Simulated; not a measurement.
**ScBiTe3S: from a guess to a relaxed structure**

Aim: relax a trial structure of ScBiTe3S and see where it ends.

Method: DFT PBE, scalar-relativistic, plane waves, PAW.

## 1. Starting point

The structure is hexagonal, space group P-6m2 (No. 187). Conventional cell: a = 6.563 Å, b = 6.563 Å, c = 4.826 Å, α = 90.00°, β = 90.00°, γ = 120.00°. Sc (site symmetry -6m2) has 6 Te at 3.07 Å as nearest neighbours. Bi (site symmetry -6m2) has 3 S at 3.79 Å and 3 Sc at 3.79 Å and 12 Te at 4.07 Å as nearest neighbours. Te (site symmetry mm2) has 2 S at 3.06 Å and 2 Sc at 3.07 Å and 4 Te at 3.27 to 3.30 Å and 4 Bi at 4.07 Å as nearest neighbours. S (site symmetry -6m2) is surrounded by 6 Te at 3.06 Å and 3 Bi at 3.79 Å and 3 Sc at 3.79 Å.

As a file:

```
CELL_PARAMETERS angstrom
6.56326 0.00000 0.00000
-3.28163 5.68395 0.00000
0.00000 0.00000 4.82561
ATOMIC_POSITIONS crystal
Sc 0.00000 0.00000 0.00000
Bi 0.66667 0.33333 0.00000
Te 0.66505 0.83253 0.50000
Te 0.16747 0.83253 0.50000
Te 0.16747 0.33495 0.50000
S 0.33333 0.66667 0.00000
```

The cell is invented: species swapped into a database cell of LaAlCuNi3 (P-6m2, No. 187), with Bi on the La sites, Sc on the Al sites, S on the Cu sites and Te on the Ni sites. The dimensions are guesses.

## 2. The guess as it stands, on a coarse mesh

File input.yaml:

```yaml
crystal:
  lattice:
    - [6.56325795, 0.0, 0.0]
    - [-3.28162898, 5.68394812, 0.0]
    - [0.0, 0.0, 4.82560747]
  atoms:
    - { symbol: Sc, position: [0.0, 0.0, 0.0] }
    - { symbol: Bi, position: [0.66666667, 0.33333333, 0.0] }
    - { symbol: Te, position: [0.66505067, 0.83252533, 0.5] }
    - { symbol: Te, position: [0.16747467, 0.83252533, 0.5] }
    - { symbol: Te, position: [0.16747467, 0.33494933, 0.5] }
    - { symbol: S, position: [0.33333333, 0.66666667, 0.0] }
basis:
  ecutwfc: 420
kpoints:
  mp_grid: { grid: [3, 3, 4] }
hamiltonian:
  xc: pbe
scf:
  occupations: { method: gaussian, width: 0.1 }
  lower_state_search: "off"
output:
  forces: true
  stress: true
  eigenvalues: true
```

Run with:

```sh
$ dft run input.yaml --threads 1 --pin off --max-ram 2560MiB --backend cpu --events-out ev --progress --plain --runs-dir out
```

What it wrote (excerpt; [...] marks lines left out):

```text
[...]
SCF converged after 8 iterations
Free energy (F): -36373.146537 eV
[...]
E sigma→0 (E₀):  -36373.123069 eV
Entropy (-TS):   -0.046936 eV (-7.823 meV/atom)
Fermi energy:    8.693381 eV
[...]
--- Forces (eV/Å), atoms counted from 1 ---
  atom   1  Sc     0.00000000    -0.00000000     0.00000000
  atom   2  Bi     0.00000000    -0.00000000     0.00000000
  atom   3  Te     0.33654682     0.19430539     0.00000000
  atom   4  Te    -0.33654682     0.19430539     0.00000000
  atom   5  Te     0.00000000    -0.38861079     0.00000000
  atom   6  S     -0.00000000     0.00000000     0.00000000
[...]
--- Stress (GPa, compression-positive) ---
       -3.675803       0.000000       0.000000
        0.000000      -3.675803       0.000000
        0.000000       0.000000      -1.590719
  P = ⅓ Tr σ = -2.9808 GPa (-29.808 kbar)
--- Band table (eV; the first three rows and the last of 9) ---
[...]
```

Wall time 4.4 s (1 thread of Intel Xeon 6975P-C (Granite Rapids), shared host); peak memory 0.47 GiB.

Read-out: pressure -3.0 GPa, largest force 0.39 eV/Å, gap on this mesh none (metal). The coarse relaxation is skipped.

## 3. Spin check on a coarse mesh

Edit input.yaml of step 2 so:

```diff
@@ -6,3 +6,3 @@
   atoms:
-    - { symbol: Sc, position: [0.0, 0.0, 0.0] }
+    - { symbol: Sc, position: [0.0, 0.0, 0.0], spin: 1.0 }
     - { symbol: Bi, position: [0.66666667, 0.33333333, 0.0] }
@@ -25 +25,4 @@
   eigenvalues: true
+  populations: true
+magnetization:
+  spin_polarized: true
```

Run with:

```sh
$ dft run input.yaml --threads 1 --pin off --max-ram 2560MiB --backend cpu --events-out ev --progress --plain --runs-dir out
```

What it wrote (excerpt; [...] marks lines left out):

```text
[...]
SCF converged after 22 iterations
Magnetization: 0.0005 μB (40.0003 up, 39.9997 down)
Absolute magnetization: 0.0005 μB (∫|ρ↑−ρ↓|, with the PAW one-centre terms)
Spin contamination: 0.0000 ħ² per cell (⟨S²⟩ above its minimum at these occupations)
[...]
        0.000000       0.000000      -1.590629
  P = ⅓ Tr σ = -2.9808 GPa (-29.808 kbar)
--- Band table (eV; the first three rows and the last of 18) ---
[...]
--- Löwdin populations: 6 sites ---
  site symbol       q [e]    m [muB]
     0     Sc     10.3767     0.0001
     1     Bi     14.9713     0.0003
     2     Te     15.9378     0.0000
     3     Te     15.9378     0.0000
     4     Te     15.9378     0.0000
     5      S      6.4375     0.0001
  spilling = 0.005014 (of n_electrons = 80.000000)
```

It took 22 s on 1 thread of Intel Xeon 6975P-C (Granite Rapids), shared host; peak memory 0.53 GiB.

Site by site:

| atom | Löwdin electrons |
| --- | --- |
| Sc1 | 10.38 |
| Bi2 | 14.97 |
| Te3 | 15.94 |
| Te4 | 15.94 |
| Te5 | 15.94 |
| S6 | 6.44 |

The Löwdin counts miss 0.40 of the 80 electrons, which the atomic orbitals do not span, so they are no charges.

The same cell is solved with trial moments on Sc. The largest site moment that stays is 0.00 μB and the cell's total 0.00 μB. The workflow keeps spin only above 0.25 μB on a site, so the next run goes without spin.

(Part 1 of 3 ends here.)
